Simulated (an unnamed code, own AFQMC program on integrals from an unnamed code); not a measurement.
# The platinum atom (triplet): quantum Monte Carlo beside coupled cluster, def2-TZVP

Aim: compute the platinum atom (triplet) with auxiliary-field quantum Monte Carlo on the same integrals as coupled cluster, and set the energies side by side.

Program: unnamed code, Gaussian basis, and an in-house AFQMC program on its integrals; all values are calculated. Level of theory: def2-TZVP, frozen cores. These are calculated values, not measurements.

The runs, in order: PBE (unrestricted); CCSD(T) on UHF; r2SCAN (unrestricted); PBE0 (unrestricted); B3LYP (unrestricted); wB97M-V (unrestricted); B2PLYP (unrestricted); CCSDT(Q) on UHF; Phaseless AFQMC, CISD trial on UHF; Phaseless AFQMC, single-determinant trial on UHF; Free-projection AFQMC, CISD trial on UHF.

## 1. The atom

A free atom, in its lowest state of this spin that the program finds. No spin-orbit coupling is included. Elements past krypton take def2 core potentials.

1 atom, charge 0, spin multiplicity 3.

## 2. PBE (unrestricted)

File in.yaml:

```yaml
crystal:
  periodic: [false, false, false]
  atoms:
    - {symbol: Pt, position_ang: [0.000000, 0.000000, 0.000000]}
basis:
  gaussian: {orbitals: def2-TZVP}
magnetization: {spin_polarized: true, initial_magnetization: 2}
hamiltonian: {xc: {name: PBE}}
output: {orbitals: {seedname: orbitals}}
```

On the command line:

```bash
> dft run in.yaml --threads 1 --pin off --events-out ev --progress --plain --max-ram 8192MiB --backend cpu
```

The program printed:

```text
Functional definition: PBE
  name "PBE"
  cite "Perdew, Burke & Ernzerhof, Phys. Rev. Lett. 77, 3865 (1996) doi:10.1103/PhysRevLett.77.3865"
  parent pbe
  parameter kappa = 0.804
  parameter beta = 0.06672455060314922
  exchange = pbe_x(kappa = kappa, mu = beta*pi^2/3)
  correlation = pbe_c(beta = beta)
381 factors; their error is unknown
mean field evaluation 1: about -3245.2100 eV, gradient 1.8e1 eV
mean field evaluation 2: about -3237.9212 eV, gradient 4.3e1 eV
mean field evaluation 4: about -3246.2349 eV, gradient 6.2e0 eV
mean field evaluation 8: about -3246.3012 eV, gradient 4.5e0 eV
mean field evaluation 16: about -3246.3617 eV, gradient 1.0e-1 eV
mean field evaluation 32: about -3246.1567 eV, gradient 6.4e0 eV
mean field evaluation 64: about -3246.3617 eV, gradient 1.8e-6 eV
mean field evaluation 96: about -3244.5450 eV, gradient 1.5e1 eV
mean field evaluation 128: about -3246.3463 eV, gradient 1.5e0 eV
mean field evaluation 160: about -3245.8897 eV, gradient 2.3e0 eV
mean field -3246.36171733 eV, -119.3015926487 hartree, gradient 7.5e-6 eV, S^2 2.000520; 11 other end points of the search recorded, 0 dependent functions left out
reference -3246.36175007 eV, -119.3015938521 hartree; 10, 8 occupied and 30, 32 virtual orbitals, 381 factors
Total energy: -3246.36175007 eV, -119.3015938521 hartree
```

Wall time 6.5 s (1 thread of AMD EPYC 7R13 (Zen 3), shared host); peak memory 1.6 GiB.

From the report: ⟨S²⟩ of the determinant 2.001 (pure triplet: 2.00).

## 3. CCSD(T) on UHF

Changes to in.yaml since step 2:

```diff
@@ -7,3 +7,2 @@
 magnetization: {spin_polarized: true, initial_magnetization: 2}
-hamiltonian: {xc: {name: PBE}}
-output: {orbitals: {seedname: orbitals}}
+correlation: {method: ccsd_t, electrons: outside_noble_gas, hamiltonian_folder: ham}
```

On the command line:

```bash
> dft run in.yaml --threads 1 --pin off --events-out ev --progress --plain --max-ram 24576MiB --backend cuda --devices 0, --max-vram 18GiB
```

The program printed (excerpt; [...] marks lines left out):

```text
Functional definition: HF
  name "HF"
  cite "Fock, Z. Phys. 61, 126 (1930) doi:10.1007/BF01340294"
  parent pbe
[...]
253 factors; integrals over basis functions are off by at most 1.2e-4 eV
[...]
mean field -3221.76263153 eV, -118.3975929194 hartree, gradient 4.4e-6 eV, S^2 2.003012; 20 other end points of the search recorded, 0 dependent functions left out
determinant -3221.76263153 eV, -118.3975929194 hartree, with singles and doubles -3227.89321137 eV, -118.6228875733 hartree
determinant -3221.75980135 eV, -118.3974889122 hartree, with singles and doubles -3227.88735236 eV, -118.6226722587 hartree
determinant -3221.41854773 eV, -118.3849480731 hartree, with singles and doubles -3227.48974176 eV, -118.6080603387 hartree
determinant -3221.37327248 eV, -118.3832842384 hartree, with singles and doubles -3227.62941250 eV, -118.6131931436 hartree
[...]
determinant -3221.76263153 eV, -118.3975929194 hartree, with singles and doubles -3227.89064163 eV, -118.6227931369 hartree
determinant -3221.75980135 eV, -118.3974889122 hartree, with singles and doubles -3227.88938032 eV, -118.6227467847 hartree
determinant -3221.41854773 eV, -118.3849480731 hartree, with singles and doubles -3227.48586928 eV, -118.6079180275 hartree
determinant -3221.37327248 eV, -118.3832842384 hartree, with singles and doubles -3227.86108256 eV, -118.6217068613 hartree
4 core orbitals not correlated: weight in the atoms' cores, before any rotation towards them, 1.000 or more for the frozen orbitals, at most 0.000 for the correlated occupied ones
reference -3221.76263153 eV, -118.3975929194 hartree; 6, 4 occupied and 30, 32 virtual orbitals, 253 factors
second order -6.28656825 eV of doubles, -0.00000000 eV of singles
cycle   1  -6.12800928 eV  change    8.3e-7 eV  update   2.1e-6
perturbative correction -0.12215144 eV, -0.0044889826 hartree
Total energy: -3228.01279224 eV, -118.6272820892 hartree
```

Run time: 27 s. Hardware: 1 × NVIDIA H100 80GB HBM3 with 1 thread of AMD EPYC 7R13 (Zen 3), shared host; peak host memory 1.6 GiB.

From the report: ⟨S²⟩ of the determinant 2.003 (pure triplet: 2.00); correlation -6.2502 eV; T1 0.013; largest double amplitude 0.03.

This run also writes the integrals to the folder ham.

## 4. r2SCAN (unrestricted)

Changes to in.yaml since step 3:

```diff
@@ -7,2 +7,2 @@
 magnetization: {spin_polarized: true, initial_magnetization: 2}
-correlation: {method: ccsd_t, electrons: outside_noble_gas, hamiltonian_folder: ham}
+hamiltonian: {xc: {name: r2SCAN}}
```

On the command line:

```bash
> dft run in.yaml --threads 1 --pin off --events-out ev --progress --plain --max-ram 8192MiB --backend cpu
```

The program printed (excerpt; [...] marks lines left out):

```text
Functional definition: r2SCAN
  name "r2SCAN"
  cite "Furness, Kaplan, Ning, Perdew & Sun, J. Phys. Chem. Lett. 11, 8208 (2020) doi:10.1021/acs.jpclett.0c02405"
  cite "Furness, Kaplan, Ning, Perdew & Sun, J. Phys. Chem. Lett. 11, 9248 (2020) doi:10.1021/acs.jpclett.0c03077"
  parent r2scan
[...]
381 factors; their error is unknown
[...]
mean field -3246.47680841 eV, -119.3058221679 hartree, gradient 5.0e-6 eV, S^2 2.001423; 11 other end points of the search recorded, 0 dependent functions left out
reference -3246.47682204 eV, -119.3058226690 hartree; 10, 8 occupied and 30, 32 virtual orbitals, 381 factors
Total energy: -3246.47682204 eV, -119.3058226690 hartree
```

It took 21 s on 1 thread of AMD EPYC 7R13 (Zen 3), shared host; peak memory 1.6 GiB.

From the report: ⟨S²⟩ of the determinant 2.001 (pure triplet: 2.00).

## 5. PBE0 (unrestricted)

Changes to in.yaml since step 4:

```diff
@@ -7,2 +7,3 @@
 magnetization: {spin_polarized: true, initial_magnetization: 2}
-hamiltonian: {xc: {name: r2SCAN}}
+hamiltonian: {xc: {name: PBE0}}
+output: {orbitals: {seedname: orbitals}}
```

Same command.

The program printed (excerpt; [...] marks lines left out):

```text
Functional definition: PBE0
  name "PBE0"
  cite "Adamo & Barone, J. Chem. Phys. 110, 6158 (1999) doi:10.1063/1.478522"
  cite "Perdew, Burke & Ernzerhof, Phys. Rev. Lett. 77, 3865 (1996) doi:10.1103/PhysRevLett.77.3865"
  parent pbe
[...]
253 factors; integrals over basis functions are off by at most 1.2e-4 eV
[...]
mean field -3245.09216233 eV, -119.2549373632 hartree, gradient 1.5e-6 eV, S^2 2.000661; 14 other end points of the search recorded, 0 dependent functions left out
reference -3245.09218740 eV, -119.2549382844 hartree; 10, 8 occupied and 30, 32 virtual orbitals, 253 factors
Total energy: -3245.09218740 eV, -119.2549382844 hartree
```

Run time: 7 s. Hardware: 1 thread of AMD EPYC 7R13 (Zen 3), shared host; peak memory 1.6 GiB.

From the report: ⟨S²⟩ of the determinant 2.001 (pure triplet: 2.00).

## 6. B3LYP (unrestricted)

Changes to in.yaml since step 5:

```diff
@@ -7,3 +7,2 @@
 magnetization: {spin_polarized: true, initial_magnetization: 2}
-hamiltonian: {xc: {name: PBE0}}
-output: {orbitals: {seedname: orbitals}}
+hamiltonian: {xc: {name: B3LYP}}
```

Launched as before.

The program printed (excerpt; [...] marks lines left out):

```text
Functional definition: B3LYP
  name "B3LYP"
  cite "Stephens, Devlin, Chabalowski & Frisch, J. Phys. Chem. 98, 11623 (1994) doi:10.1021/j100096a001"
  cite "Becke, Phys. Rev. A 38, 3098 (1988) doi:10.1103/PhysRevA.38.3098"
  cite "Lee, Yang & Parr, Phys. Rev. B 37, 785 (1988) doi:10.1103/PhysRevB.37.785"
  cite "Vosko, Wilk & Nusair, Can. J. Phys. 58, 1200 (1980) doi:10.1139/p80-159"
[...]
253 factors; integrals over basis functions are off by at most 1.2e-4 eV
[...]
mean field -3246.60174064 eV, -119.3104133427 hartree, gradient 1.0e-6 eV, S^2 2.000422; 4 other end points of the search recorded, 0 dependent functions left out
reference -3246.60189699 eV, -119.3104190887 hartree; 10, 8 occupied and 30, 32 virtual orbitals, 253 factors
Total energy: -3246.60189699 eV, -119.3104190887 hartree
```

Run time: 2.2 s. Hardware: 1 thread of AMD EPYC 7R13 (Zen 3), shared host; peak memory 1.6 GiB.

From the report: ⟨S²⟩ of the determinant 2.000 (pure triplet: 2.00).

## 7. wB97M-V (unrestricted)

Changes to in.yaml since step 6:

```diff
@@ -7,2 +7,3 @@
 magnetization: {spin_polarized: true, initial_magnetization: 2}
-hamiltonian: {xc: {name: B3LYP}}
+hamiltonian: {xc: {name: wB97M-V}}
+output: {orbitals: {seedname: orbitals}}
```

Same command.

The program printed (excerpt; [...] marks lines left out):

```text
Functional definition: wB97M-V
  name "wB97M-V"
  cite "Mardirossian & Head-Gordon, J. Chem. Phys. 144, 214110 (2016) doi:10.1063/1.4952647"
  cite "Becke, J. Chem. Phys. 107, 8554 (1997) doi:10.1063/1.475007"
  cite "Vydrov & Van Voorhis, J. Chem. Phys. 133, 244103 (2010) doi:10.1063/1.3521275"
  # Of w^i u^j: cxij and so on, Table III.
[...]
  gx(w, u) = 1 - cx + cx01*u + cx10*w
  gss(w, u) = css00 + css04*u^4 + css10*w + css20*w^2 + css43*w^4*u^3
  gos(w, u) = cos00 + cos10*w + (cos20 + cos21*u)*w^2 + (cos60 + cos61*u)*w^6
[...]
      + integral(e_c_pw_mod_opposite_spin*gos(b97_w_opposite, b97_u_opposite)) + vv10(b, c)
381 factors; their error is unknown
68 factors; integrals over basis functions are off by at most 1.9e-4 eV
[...]
mean field -3242.79794362 eV, -119.1706263806 hartree, gradient 9.0e-6 eV, S^2 2.001669; 4 other end points of the search recorded, 0 dependent functions left out
reference -3242.79797343 eV, -119.1706274760 hartree; 10, 8 occupied and 30, 32 virtual orbitals, 381 factors
Total energy: -3242.79797343 eV, -119.1706274760 hartree
```

It took 8.5 s on 1 thread of AMD EPYC 7R13 (Zen 3), shared host; peak memory 1.6 GiB.

From the report: ⟨S²⟩ of the determinant 2.002 (pure triplet: 2.00).

## 8. B2PLYP (unrestricted)

Changes to in.yaml since step 7:

```diff
@@ -7,3 +7,3 @@
 magnetization: {spin_polarized: true, initial_magnetization: 2}
-hamiltonian: {xc: {name: wB97M-V}}
-output: {orbitals: {seedname: orbitals}}
+hamiltonian: {xc: {name: B2PLYP}}
+correlation: {electrons: outside_noble_gas}
```

Launched as before.

The program printed (excerpt; [...] marks lines left out):

```text
Functional definition: B2PLYP
  name "B2PLYP"
  cite "Grimme, J. Chem. Phys. 124, 034108 (2006) doi:10.1063/1.2148954"
  cite "Becke, Phys. Rev. A 38, 3098 (1988) doi:10.1103/PhysRevA.38.3098"
  cite "Lee, Yang & Parr, Phys. Rev. B 37, 785 (1988) doi:10.1103/PhysRevB.37.785"
[...]
253 factors; integrals over basis functions are off by at most 1.2e-4 eV
[...]
mean field -3236.96182724 eV, -118.9561530597 hartree, gradient 1.2e-9 eV, S^2 2.000897; 6 other end points of the search recorded, 0 dependent functions left out
4 core orbitals not correlated: weight in the atoms' cores, before any rotation towards them, 1.000 or more for the frozen orbitals, at most 0.000 for the correlated occupied ones
reference -3236.96192399 eV, -118.9561566150 hartree; 6, 4 occupied and 30, 32 virtual orbitals, 253 factors
second order -7.50044406 eV of doubles, -0.00000000 eV of singles
Total energy: -3238.98704388 eV, -119.0305783985 hartree
```

Wall time 4.7 s (1 thread of AMD EPYC 7R13 (Zen 3), shared host); peak memory 1.6 GiB.

From the report: ⟨S²⟩ of the determinant 2.001 (pure triplet: 2.00).

[end of part 1 of 2]
